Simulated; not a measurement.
**Molecular dynamics of Eu₄Mg₈H₂₃, charge -1**

The input (input.yaml):

```yaml
accuracy: low
crystal:
  lattice:
    - [7.529737, 0.0, 0.0]
    - [0.0, 7.529737, 0.0]
    - [0.0, 0.0, 8.04966]
  atoms:
    - { symbol: Eu, position: [0.0, 0.0, 0.0], spin: 7.0 }
    - { symbol: Mg, position: [0.25, 0.25, 0.7263276] }
    - { symbol: Mg, position: [0.25, 0.25, 0.2736724] }
    - { symbol: H, position: [0.25, 0.0, 0.7918988] }
    - { symbol: H, position: [0.0, 0.25, 0.7918988] }
    - { symbol: H, position: [0.25, 0.0, 0.2081012] }
    - { symbol: H, position: [0.0, 0.25, 0.2081012] }
    - { symbol: H, position: [0.25, 0.25, 0.0] }
    - { symbol: H, position: [0.25, 0.25, 0.5] }
    - { symbol: Eu, position: [0.0, 0.5, 0.0], spin: 7.0 }
    - { symbol: Mg, position: [0.25, 0.75, 0.7263276] }
    - { symbol: Mg, position: [0.25, 0.75, 0.2736724] }
    - { symbol: H, position: [0.25, 0.5, 0.7918988] }
    - { symbol: H, position: [0.0, 0.75, 0.7918988] }
    - { symbol: H, position: [0.25, 0.5, 0.2081012] }
    - { symbol: H, position: [0.0, 0.75, 0.2081012] }
    - { symbol: H, position: [0.25, 0.75, 0.0] }
    - { symbol: H, position: [0.25, 0.75, 0.5] }
    - { symbol: Eu, position: [0.5, 0.0, 0.0], spin: 7.0 }
    - { symbol: Mg, position: [0.75, 0.25, 0.7263276] }
    - { symbol: Mg, position: [0.75, 0.25, 0.2736724] }
    - { symbol: H, position: [0.5, 0.25, 0.7918988] }
    - { symbol: H, position: [0.75, 0.0, 0.2081012] }
    - { symbol: H, position: [0.5, 0.25, 0.2081012] }
    - { symbol: H, position: [0.75, 0.25, 0.0] }
    - { symbol: H, position: [0.75, 0.25, 0.5] }
    - { symbol: Eu, position: [0.5, 0.5, 0.0], spin: 7.0 }
    - { symbol: Mg, position: [0.75, 0.75, 0.7263276] }
    - { symbol: Mg, position: [0.75, 0.75, 0.2736724] }
    - { symbol: H, position: [0.75, 0.5, 0.7918988] }
    - { symbol: H, position: [0.5, 0.75, 0.7918988] }
    - { symbol: H, position: [0.75, 0.5, 0.2081012] }
    - { symbol: H, position: [0.5, 0.75, 0.2081012] }
    - { symbol: H, position: [0.75, 0.75, 0.0] }
    - { symbol: H, position: [0.75, 0.75, 0.5] }
magnetization:
  spin_polarized: true
total_charge: -1
basis:
  ecutwfc: 420.0
kpoints:
  mp_grid: { grid: [2, 2, 2] }
hamiltonian:
  xc: pbesol
scf:
  occupations: { method: fermi_dirac, width: 0.05 }
  lower_state_search: "off"
md:
  timestep: 0.5
  n_steps: 60
  ensemble: nve
  temperature: 1800.0
  initial_velocities: maxwell_boltzmann
  seed: 186
```

Command:

```bash
$ dft run input.yaml --threads 4 --pin off --max-ram 10240MiB --backend cpu --events-out ev --progress --plain --runs-dir out
```

It starts from an unrelaxed structure (largest force component 0.70 eV/Å).

Output, in part (step lines):

```
md step     0: t =     0.00 fs  T =  1800.0 K  F+E_penalty+E_count = -50319.31010634 eV  E_kin = 7.910712 eV  conserved = -50311.39939441 eV  (25 SCF iters)
md step     1: t =     0.50 fs  T =  1785.4 K  F+E_penalty+E_count = -50319.24618394 eV  E_kin = 7.846710 eV  conserved = -50311.39947407 eV  (15 SCF iters)
md step     2: t =     1.00 fs  T =  1750.8 K  F+E_penalty+E_count = -50319.09389224 eV  E_kin = 7.694574 eV  conserved = -50311.39931869 eV  (14 SCF iters)
md step     3: t =     1.50 fs  T =  1697.0 K  F+E_penalty+E_count = -50318.85706775 eV  E_kin = 7.458151 eV  conserved = -50311.39891716 eV  (14 SCF iters)
md step     4: t =     2.00 fs  T =  1625.8 K  F+E_penalty+E_count = -50318.54348595 eV  E_kin = 7.145211 eV  conserved = -50311.39827492 eV  (15 SCF iters)
md step     5: t =     2.50 fs  T =  1539.8 K  F+E_penalty+E_count = -50318.16470516 eV  E_kin = 6.767288 eV  conserved = -50311.39741678 eV  (14 SCF iters)
md step     6: t =     3.00 fs  T =  1442.4 K  F+E_penalty+E_count = -50317.73569413 eV  E_kin = 6.339319 eV  conserved = -50311.39637540 eV  (16 SCF iters)
md step     7: t =     3.50 fs  T =  1337.7 K  F+E_penalty+E_count = -50317.27421358 eV  E_kin = 5.879006 eV  conserved = -50311.39520782 eV  (18 SCF iters)
md step     8: t =     4.00 fs  T =  1230.0 K  F+E_penalty+E_count = -50316.79974373 eV  E_kin = 5.405691 eV  conserved = -50311.39405251 eV  (17 SCF iters)
md step     9: t =     4.50 fs  T =  1123.8 K  F+E_penalty+E_count = -50316.33176915 eV  E_kin = 4.938802 eV  conserved = -50311.39296747 eV  (16 SCF iters)
md step    10: t =     5.00 fs  T =  1023.2 K  F+E_penalty+E_count = -50315.88869040 eV  E_kin = 4.496712 eV  conserved = -50311.39197888 eV  (17 SCF iters)
md step    11: t =     5.50 fs  T =   932.0 K  F+E_penalty+E_count = -50315.48710498 eV  E_kin = 4.095945 eV  conserved = -50311.39115949 eV  (15 SCF iters)
md step    12: t =     6.00 fs  T =   853.3 K  F+E_penalty+E_count = -50315.14071924 eV  E_kin = 3.750146 eV  conserved = -50311.39057324 eV  (15 SCF iters)
md step    13: t =     6.50 fs  T =   789.3 K  F+E_penalty+E_count = -50314.85932498 eV  E_kin = 3.469061 eV  conserved = -50311.39026428 eV  (15 SCF iters)
md step    14: t =     7.00 fs  T =   741.3 K  F+E_penalty+E_count = -50314.64808428 eV  E_kin = 3.257830 eV  conserved = -50311.39025387 eV  (15 SCF iters)
md step    15: t =     7.50 fs  T =   709.2 K  F+E_penalty+E_count = -50314.50719208 eV  E_kin = 3.116656 eV  conserved = -50311.39053634 eV  (15 SCF iters)
md step    16: t =     8.00 fs  T =   691.9 K  F+E_penalty+E_count = -50314.43198386 eV  E_kin = 3.040911 eV  conserved = -50311.39107335 eV  (15 SCF iters)
md step    17: t =     8.50 fs  T =   687.6 K  F+E_penalty+E_count = -50314.41356216 eV  E_kin = 3.021770 eV  conserved = -50311.39179247 eV  (15 SCF iters)
md step    18: t =     9.00 fs  T =   693.4 K  F+E_penalty+E_count = -50314.43994265 eV  E_kin = 3.047344 eV  conserved = -50311.39259868 eV  (17 SCF iters)
md step    19: t =     9.50 fs  T =   706.3 K  F+E_penalty+E_count = -50314.49757010 eV  E_kin = 3.104179 eV  conserved = -50311.39339061 eV  (15 SCF iters)
md step    20: t =    10.00 fs  T =   723.3 K  F+E_penalty+E_count = -50314.57290917 eV  E_kin = 3.178823 eV  conserved = -50311.39408605 eV  (17 SCF iters)
md step    21: t =    10.50 fs  T =   741.6 K  F+E_penalty+E_count = -50314.65377957 eV  E_kin = 3.259146 eV  conserved = -50311.39463322 eV  (16 SCF iters)
md step    22: t =    11.00 fs  T =   758.9 K  F+E_penalty+E_count = -50314.73021769 eV  E_kin = 3.335203 eV  conserved = -50311.39501471 eV  (16 SCF iters)
md step    23: t =    11.50 fs  T =   773.5 K  F+E_penalty+E_count = -50314.79482804 eV  E_kin = 3.399584 eV  conserved = -50311.39524376 eV  (17 SCF iters)
md step    24: t =    12.00 fs  T =   784.4 K  F+E_penalty+E_count = -50314.84277310 eV  E_kin = 3.447439 eV  conserved = -50311.39533385 eV  (15 SCF iters)
md step    25: t =    12.50 fs  T =   791.0 K  F+E_penalty+E_count = -50314.87160437 eV  E_kin = 3.476311 eV  conserved = -50311.39529374 eV  (16 SCF iters)
md step    26: t =    13.00 fs  T =   793.2 K  F+E_penalty+E_count = -50314.88108101 eV  E_kin = 3.485949 eV  conserved = -50311.39513214 eV  (16 SCF iters)
md step    27: t =    13.50 fs  T =   791.4 K  F+E_penalty+E_count = -50314.87303542 eV  E_kin = 3.478182 eV  conserved = -50311.39485305 eV  (15 SCF iters)
md step    28: t =    14.00 fs  T =   786.6 K  F+E_penalty+E_count = -50314.85127301 eV  E_kin = 3.456807 eV  conserved = -50311.39446560 eV  (15 SCF iters)
md step    29: t =    14.50 fs  T =   779.9 K  F+E_penalty+E_count = -50314.82143385 eV  E_kin = 3.427451 eV  conserved = -50311.39398266 eV  (15 SCF iters)
md step    30: t =    15.00 fs  T =   773.0 K  F+E_penalty+E_count = -50314.79069617 eV  E_kin = 3.397262 eV  conserved = -50311.39343378 eV  (16 SCF iters)
md step    31: t =    15.50 fs  T =   767.8 K  F+E_penalty+E_count = -50314.76719472 eV  E_kin = 3.374317 eV  conserved = -50311.39287781 eV  (15 SCF iters)
md step    32: t =    16.00 fs  T =   766.1 K  F+E_penalty+E_count = -50314.75909375 eV  E_kin = 3.366701 eV  conserved = -50311.39239232 eV  (15 SCF iters)
md step    33: t =    16.50 fs  T =   769.4 K  F+E_penalty+E_count = -50314.77341588 eV  E_kin = 3.381359 eV  conserved = -50311.39205707 eV  (15 SCF iters)
md step    34: t =    17.00 fs  T =   778.9 K  F+E_penalty+E_count = -50314.81488753 eV  E_kin = 3.422960 eV  conserved = -50311.39192729 eV  (14 SCF iters)
md step    35: t =    17.50 fs  T =   794.8 K  F+E_penalty+E_count = -50314.88512669 eV  E_kin = 3.493105 eV  conserved = -50311.39202152 eV  (17 SCF iters)
md step    36: t =    18.00 fs  T =   816.9 K  F+E_penalty+E_count = -50314.98241187 eV  E_kin = 3.590097 eV  conserved = -50311.39231524 eV  (18 SCF iters)
md step    37: t =    18.50 fs  T =   844.0 K  F+E_penalty+E_count = -50315.10207893 eV  E_kin = 3.709333 eV  conserved = -50311.39274543 eV  (20 SCF iters)
md step    38: t =    19.00 fs  T =   874.7 K  F+E_penalty+E_count = -50315.23737618 eV  E_kin = 3.844130 eV  conserved = -50311.39324606 eV  (18 SCF iters)
md step    39: t =    19.50 fs  T =   907.1 K  F+E_penalty+E_count = -50315.38045826 eV  E_kin = 3.986701 eV  conserved = -50311.39375734 eV  (18 SCF iters)
md step    40: t =    20.00 fs  T =   939.5 K  F+E_penalty+E_count = -50315.52330447 eV  E_kin = 4.129080 eV  conserved = -50311.39422452 eV  (18 SCF iters)
md step    41: t =    20.50 fs  T =   970.2 K  F+E_penalty+E_count = -50315.65846498 eV  E_kin = 4.263846 eV  conserved = -50311.39461905 eV  (17 SCF iters)
md step    42: t =    21.00 fs  T =   997.7 K  F+E_penalty+E_count = -50315.77953750 eV  E_kin = 4.384610 eV  conserved = -50311.39492723 eV  (15 SCF iters)
md step    43: t =    21.50 fs  T =  1020.8 K  F+E_penalty+E_count = -50315.88139140 eV  E_kin = 4.486244 eV  conserved = -50311.39514788 eV  (14 SCF iters)
md step    44: t =    22.00 fs  T =  1038.7 K  F+E_penalty+E_count = -50315.96022440 eV  E_kin = 4.564935 eV  conserved = -50311.39528902 eV  (13 SCF iters)
md step    45: t =    22.50 fs  T =  1050.8 K  F+E_penalty+E_count = -50316.01354044 eV  E_kin = 4.618186 eV  conserved = -50311.39535401 eV  (14 SCF iters)
md step    46: t =    23.00 fs  T =  1056.9 K  F+E_penalty+E_count = -50316.04010919 eV  E_kin = 4.644766 eV  conserved = -50311.39534362 eV  (14 SCF iters)
md step    47: t =    23.50 fs  T =  1056.8 K  F+E_penalty+E_count = -50316.03991056 eV  E_kin = 4.644649 eV  conserved = -50311.39526113 eV  (14 SCF iters)
md step    48: t =    24.00 fs  T =  1051.0 K  F+E_penalty+E_count = -50316.01402689 eV  E_kin = 4.618908 eV  conserved = -50311.39511909 eV  (14 SCF iters)
md step    49: t =    24.50 fs  T =  1039.7 K  F+E_penalty+E_count = -50315.96445983 eV  E_kin = 4.569523 eV  conserved = -50311.39493695 eV  (14 SCF iters)
md step    50: t =    25.00 fs  T =  1023.7 K  F+E_penalty+E_count = -50315.89388710 eV  E_kin = 4.499156 eV  conserved = -50311.39473071 eV  (13 SCF iters)
md step    51: t =    25.50 fs  T =  1003.7 K  F+E_penalty+E_count = -50315.80540576 eV  E_kin = 4.410890 eV  conserved = -50311.39451569 eV  (14 SCF iters)
md step    52: t =    26.00 fs  T =   980.2 K  F+E_penalty+E_count = -50315.70230972 eV  E_kin = 4.308007 eV  conserved = -50311.39430266 eV  (14 SCF iters)
md step    53: t =    26.50 fs  T =   954.3 K  F+E_penalty+E_count = -50315.58793685 eV  E_kin = 4.193840 eV  conserved = -50311.39409667 eV  (14 SCF iters)
md step    54: t =    27.00 fs  T =   926.5 K  F+E_penalty+E_count = -50315.46558596 eV  E_kin = 4.071686 eV  conserved = -50311.39390028 eV  (14 SCF iters)
md step    55: t =    27.50 fs  T =   897.6 K  F+E_penalty+E_count = -50315.33847575 eV  E_kin = 3.944763 eV  conserved = -50311.39371281 eV  (15 SCF iters)
md step    56: t =    28.00 fs  T =   868.3 K  F+E_penalty+E_count = -50315.20971390 eV  E_kin = 3.816178 eV  conserved = -50311.39353546 eV  (15 SCF iters)
md step    57: t =    28.50 fs  T =   839.4 K  F+E_penalty+E_count = -50315.08227670 eV  E_kin = 3.688907 eV  conserved = -50311.39336935 eV  (15 SCF iters)
md step    58: t =    29.00 fs  T =   811.4 K  F+E_penalty+E_count = -50314.95901526 eV  E_kin = 3.565803 eV  conserved = -50311.39321261 eV  (15 SCF iters)
md step    59: t =    29.50 fs  T =   784.9 K  F+E_penalty+E_count = -50314.84267215 eV  E_kin = 3.449607 eV  conserved = -50311.39306467 eV  (15 SCF iters)
md step    60: t =    30.00 fs  T =   760.7 K  F+E_penalty+E_count = -50314.73586568 eV  E_kin = 3.342937 eV  conserved = -50311.39292889 eV  (15 SCF iters)
```

The run went to its last step. The conserved energy stayed within 0.27 meV per atom of its start (net change 0.18 meV per atom), so the integration is sound. A run of 0.03 ps of so small a system gives no equilibrium averages. Limits of this set-up: coarse k mesh, low accuracy level, charged cell in a uniform background, uncorrected.

Mean squared displacements from the first frame to the last, about the centre of mass: Eu 0.01 Å², Mg 0.05 Å², H 0.25 Å².

Last frame:

```xyz
35
Lattice="7.5297 0.0000 0.0000 0.0000 7.5297 0.0000 0.0000 0.0000 8.0497" Properties=species:S:1:pos:R:3
Eu -0.004 -0.122 0.020
Mg 1.973 1.944 5.941
Mg 1.763 1.822 2.185
H 1.854 -0.156 6.783
H -0.079 2.065 6.763
H 2.013 0.199 1.576
H -0.035 1.782 1.357
H 1.918 2.296 -0.145
H 1.456 1.534 4.032
Eu -0.002 3.788 0.010
Mg 1.722 5.860 5.668
Mg 2.028 5.804 2.486
H 1.869 3.684 6.266
H -0.213 5.947 5.820
H 2.334 4.256 1.642
H 0.114 5.532 1.775
H 1.737 5.967 0.128
H 2.364 5.992 4.144
Eu 3.769 -0.021 0.005
Mg 5.883 2.065 5.764
Mg 5.803 1.870 2.258
H 4.059 0.758 5.366
H 5.738 -0.061 1.879
H 3.680 1.677 1.852
H 5.774 1.751 -0.008
H 5.676 1.572 4.203
Eu 3.714 3.788 -0.049
Mg 5.582 5.688 5.735
Mg 5.657 5.638 2.290
H 5.810 3.913 6.230
H 3.776 5.946 6.441
H 5.493 3.753 1.525
H 3.872 5.907 1.427
H 5.728 5.724 0.134
H 5.561 6.059 3.961
```

Time of the run: 22 min on 4 threads of Intel(R) Xeon(R) 6975P-C (Granite Rapids) (shared host), peak memory 1.9 GiB.
